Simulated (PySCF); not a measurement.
**PBE/def2-TZVP run of CH4BFO (SMILES COBF)**

Aim: the vertical singlet–triplet gap of CH4BFO at PBE/def2-TZVP, from 2 runs. The job is set up through a Python script.

Program for the calculation: PySCF 2.14.0.

2 further runs of the same task are left out: 2 set aside as unsound or not needed.

## Step 1: Starting point

CH4BFO has 8 atoms, charge 0, and is taken as a singlet. As SMILES, `COBF`. Geometry: relaxed at PBE0-D4/def2-TZVP. This is one conformer, not always the lowest.

Bond lengths: C1–O2 1.413 Å, O2–B3 1.339 Å, B3–F4 1.325 Å, C1–H5 1.093 Å, C1–H6 1.091 Å, C1–H7 1.091 Å, B3–H8 1.199 Å. Angles: C1–O2–B3 121.8°, O2–B3–F4 117.6°, O2–C1–H5 111.6°, O2–C1–H6 108.9°, O2–C1–H7 108.9°, O2–B3–H8 123.0°, F4–B3–H8 119.3°, H5–C1–H6 109.3°, H5–C1–H7 109.3°, H6–C1–H7 108.8°.

## Step 2: The energy at PBE/def2-TZVP

Input file job.py:

```python
# COBF
from pyscf import gto, dft

mol = gto.Mole()
mol.atom = '''
C   -0.192200   1.053800  -0.054400
O    0.124300  -0.158000  -0.708000
B    0.270900  -1.305800  -0.034500
F    0.567600  -2.393000  -0.730600
H   -0.296900   0.914100   1.025000
H   -1.128700   1.440000  -0.460100
H    0.601100   1.777800  -0.248400
H    0.145900  -1.386100   1.155100
'''
mol.basis = 'def2-tzvp'
mol.max_memory = 1860
mol.verbose = 4
mol.build()

ks = dft.RKS(mol)
ks.xc = 'pbe'
ks.grids.level = 6
ks.conv_tol = 1e-10
ks.kernel()
if not ks.converged:
    ks = ks.newton().run(ks.mo_coeff, ks.mo_occ)

e_final = ks.e_tot
print('E = %.10f Eh' % e_final)
```

Launch:

```sh
OMP_NUM_THREADS=1 python job.py
```

What it wrote:

```text
PySCF version 2.14.0

[INPUT] num. atoms = 8
[INPUT] num. electrons = 32
[INPUT] charge = 0
[INPUT] spin (= nelec alpha-beta = 2S) = 0
[INPUT] symmetry False subgroup None
[INPUT] Mole.unit = angstrom
[INPUT] Symbol           X                Y                Z      unit          X                Y                Z       unit  Magmom
[INPUT]  1 C     -0.192200000000   1.053800000000  -0.054400000000 AA   -0.363205361141   1.991393390067  -0.102801101176 Bohr   0.0
[INPUT]  2 O      0.124300000000  -0.158000000000  -0.708000000000 AA    0.234892957283  -0.298576727681  -1.337926096192 Bohr   0.0
[INPUT]  3 B      0.270900000000  -1.305800000000  -0.034500000000 AA    0.511926807145  -2.467604373457  -0.065195551297 Bohr   0.0
[INPUT]  4 F      0.567600000000  -2.393000000000  -0.730600000000 AA    1.072608548303  -4.522114616084  -1.380633906607 Bohr   0.0
[INPUT]  5 H     -0.296900000000   0.914100000000   1.025000000000 AA   -0.561059686383   1.727398650465   1.936969277679 Bohr   0.0
[INPUT]  6 H     -1.128700000000   1.440000000000  -0.460100000000 AA   -2.132933876797   2.721205619374  -0.869462989912 Bohr   0.0
[INPUT]  7 H      0.601100000000   1.777800000000  -0.248400000000 AA    1.135914373476   3.359555104252  -0.469407969342 Bohr   0.0
[INPUT]  8 H      0.145900000000  -1.386100000000   1.155100000000 AA    0.275711041574  -2.619349381260   2.182822646485 Bohr   0.0

nuclear repulsion = 113.061288415895
number of shells = 60
number of NR pGTOs = 216
number of NR cGTOs = 148
basis = def2-tzvp
ecp = {}

******** <class 'pyscf.dft.rks.RKS'> ********
method = RKS
initial guess = minao
damping factor = 0
level_shift factor = 0
DIIS = <class 'pyscf.scf.diis.CDIIS'>
diis_start_cycle = 1
diis_space = 8
diis_damp = 0
SCF conv_tol = 1e-10
SCF conv_tol_grad = None
SCF max_cycles = 50
direct_scf = True
direct_scf_tol = 1e-13
XC library pyscf.dft.libxc version 7.0.0
    S. Lehtola, C. Steigemann, M. J.T. Oliveira, and M. A.L. Marques.,  SoftwareX 7, 1–5 (2018)
XC functionals = pbe
    J. P. Perdew, K. Burke, and M. Ernzerhof.,  Phys. Rev. Lett. 77, 3865 (1996)
    J. P. Perdew, K. Burke, and M. Ernzerhof.,  Phys. Rev. Lett. 78, 1396 (1997)
    J. P. Perdew, K. Burke, and M. Ernzerhof.,  Phys. Rev. Lett. 77, 3865 (1996)
    J. P. Perdew, K. Burke, and M. Ernzerhof.,  Phys. Rev. Lett. 78, 1396 (1997)
radial grids:
    Treutler-Ahlrichs [JCP 102, 346 (1995); DOI:10.1063/1.469408] (M4) radial grids

becke partition: Becke, JCP 88, 2547 (1988); DOI:10.1063/1.454033
pruning grids: <function nwchem_prune>
grids dens level: 6
symmetrized grids: False
atomic radii adjust function: <function treutler_atomic_radii_adjust>
small_rho_cutoff = 0
Set gradient conv threshold to 1e-05
Initial guess from minao.
tot grids = 390880
init E= -240.581395847317
  HOMO = -0.373760490462035  LUMO = -0.0752323587964483  gap/eV = 8.12336
cycle= 1 E= -240.245226391663  delta_E= 0.336  |g|= 0.776  |ddm|= 2.05
  HOMO = -0.150611077060308  LUMO = 0.0309269438765557  gap/eV = 4.93990
cycle= 2 E= -239.860079688339  delta_E= 0.385  |g|= 1.64  |ddm|= 1.54
  HOMO = -0.282262029278623  LUMO = -0.012496588531075  gap/eV = 7.34069
cycle= 3 E= -240.340771840639  delta_E= -0.481  |g|= 0.197  |ddm|= 1.18
  HOMO = -0.28329803740848  LUMO = -0.0216884450608603  gap/eV = 7.11876
cycle= 4 E= -240.346781663099  delta_E= -0.00601  |g|= 0.106  |ddm|= 0.144
  HOMO = -0.286564405938405  LUMO = -0.024259103385166  gap/eV = 7.13769
cycle= 5 E= -240.348317362918  delta_E= -0.00154  |g|= 0.0241  |ddm|= 0.0525
  HOMO = -0.284154540078083  LUMO = -0.0217561733593215  gap/eV = 7.14022
cycle= 6 E= -240.348426635493  delta_E= -0.000109  |g|= 0.00582  |ddm|= 0.0193
  HOMO = -0.284760653635811  LUMO = -0.0219902154976985  gap/eV = 7.15035
cycle= 7 E= -240.348434356589  delta_E= -7.72e-06  |g|= 0.00165  |ddm|= 0.00452
  HOMO = -0.284792578663713  LUMO = -0.0220831821862753  gap/eV = 7.14869
cycle= 8 E= -240.348434901857  delta_E= -5.45e-07  |g|= 0.000374  |ddm|= 0.00116
  HOMO = -0.284806370609697  LUMO = -0.0220551254330843  gap/eV = 7.14983
cycle= 9 E= -240.34843493558  delta_E= -3.37e-08  |g|= 4.18e-05  |ddm|= 0.000295
  HOMO = -0.284809289263987  LUMO = -0.0220618808719024  gap/eV = 7.14972
cycle= 10 E= -240.348434935979  delta_E= -3.99e-10  |g|= 6.61e-06  |ddm|= 3.92e-05
  HOMO = -0.284809012918136  LUMO = -0.0220608947180132  gap/eV = 7.14974
cycle= 11 E= -240.34843493599  delta_E= -1.11e-11  |g|= 1.95e-06  |ddm|= 6.72e-06
  HOMO = -0.284808782606595  LUMO = -0.0220608132587756  gap/eV = 7.14974
Extra cycle  E= -240.348434935988  delta_E= 1.59e-12  |g|= 3.73e-06  |ddm|= 3.08e-06
converged SCF energy = -240.348434935988
E = -240.3484349360 Eh
```

It took 15 s on 1 thread of AMD EPYC 9R45 (Zen 5), shared host; peak memory 0.99 GiB.

## Step 3: The triplet at the same level

Input file calc.py:

```python
from pyscf import gto, dft

mol = gto.M(
    atom='''
C   -0.192200   1.053800  -0.054400
O    0.124300  -0.158000  -0.708000
B    0.270900  -1.305800  -0.034500
F    0.567600  -2.393000  -0.730600
H   -0.296900   0.914100   1.025000
H   -1.128700   1.440000  -0.460100
H    0.601100   1.777800  -0.248400
H    0.145900  -1.386100   1.155100
''',
    basis='def2-tzvp',
    spin=2,
    verbose=3,
    max_memory=1860,
)

ks = dft.UKS(mol)
ks.xc = 'pbe'
ks.conv_tol = 1e-10
ks.grids.level = 6
ks.kernel()
if not ks.converged:
    ks = ks.newton().run(ks.mo_coeff, ks.mo_occ)

e_final = ks.e_tot
print('E = %.10f Eh' % e_final)
```

Launch:

```sh
OMP_NUM_THREADS=1 python calc.py
```

What it wrote:

```text
WARN: HOMO -0.0752323587964447 >= LUMO -0.373760490462035

WARN: HOMO -0.0605471562303599 >= LUMO -0.103255863377904

WARN: HOMO -0.0149879296668607 >= LUMO -0.251564277720952

WARN: HOMO -0.0543884311692615 >= LUMO -0.298872706318354

WARN: HOMO -0.037414792779753 >= LUMO -0.277543714483198

WARN: HOMO -0.0451661012296967 >= LUMO -0.290974377593568

WARN: HOMO -0.0434079898701469 >= LUMO -0.291472507118144

WARN: HOMO -0.0494772351024366 >= LUMO -0.29491981069413

WARN: HOMO -0.049556736077033 >= LUMO -0.295761821795561

WARN: HOMO -0.0509650927748631 >= LUMO -0.296344072904732

WARN: HOMO -0.0494264576737038 >= LUMO -0.294585576648845

WARN: HOMO -0.0507302576217832 >= LUMO -0.293863337708248

WARN: HOMO -0.0490392025491033 >= LUMO -0.295054773040815

WARN: HOMO -0.0507531785715933 >= LUMO -0.29192920205005

WARN: HOMO -0.0484460739006423 >= LUMO -0.292608515145417

WARN: HOMO -0.0480850754861954 >= LUMO -0.29395338601538

WARN: HOMO -0.0469415651612017 >= LUMO -0.294075505391222

WARN: HOMO -0.0468135581695037 >= LUMO -0.292670844590613

WARN: HOMO -0.0484729545082274 >= LUMO -0.294455863781115

WARN: HOMO -0.0480690427160617 >= LUMO -0.294147723753286

WARN: HOMO -0.0479812870118437 >= LUMO -0.294138002959258

WARN: HOMO -0.0479772611983691 >= LUMO -0.294123138905779

WARN: HOMO -0.0480164057770551 >= LUMO -0.294159374887373

WARN: HOMO -0.0479759984468799 >= LUMO -0.294133826230613

WARN: HOMO -0.0479827377527364 >= LUMO -0.294140020346549

WARN: HOMO -0.0479780458048396 >= LUMO -0.294135417263917

WARN: HOMO -0.0479787705830148 >= LUMO -0.294135930967618

WARN: HOMO -0.0479790296709091 >= LUMO -0.294136050064404

WARN: HOMO -0.0479790177913628 >= LUMO -0.294135994949959

WARN: HOMO -0.0479790401947753 >= LUMO -0.294136001260903

converged SCF energy = -240.094414111414  <S^2> = 2.002615  2S+1 = 3.0017428
E = -240.0944141114 Eh
```

Wall time 58 s (1 thread of AMD EPYC 9R45 (Zen 5), shared host); peak memory 1 GiB.

## Step 4: What came out

At PBE/def2-TZVP:

```
                                        quantity          value
                           singlet: total energy  -240.34843 Eh
                          singlet: dipole moment         2.43 D
                            singlet: HOMO energy       -7.75 eV
                            singlet: LUMO energy       -0.60 eV
                          singlet: HOMO–LUMO gap        7.15 eV
                           triplet: total energy  -240.09441 Eh
                          triplet: dipole moment         3.98 D
     triplet: HOMO energy (highest over α and β)       -1.31 eV
                                   triplet: ⟨S²⟩          2.003
vertical energy of the triplet above the singlet       6.912 eV
```

In words: At this shape the triplet lies 6.91 eV (667 kJ/mol) above the singlet. Mulliken charges (triplet) run from -0.27 on B3 to +0.17 on H6; they depend strongly on the basis.
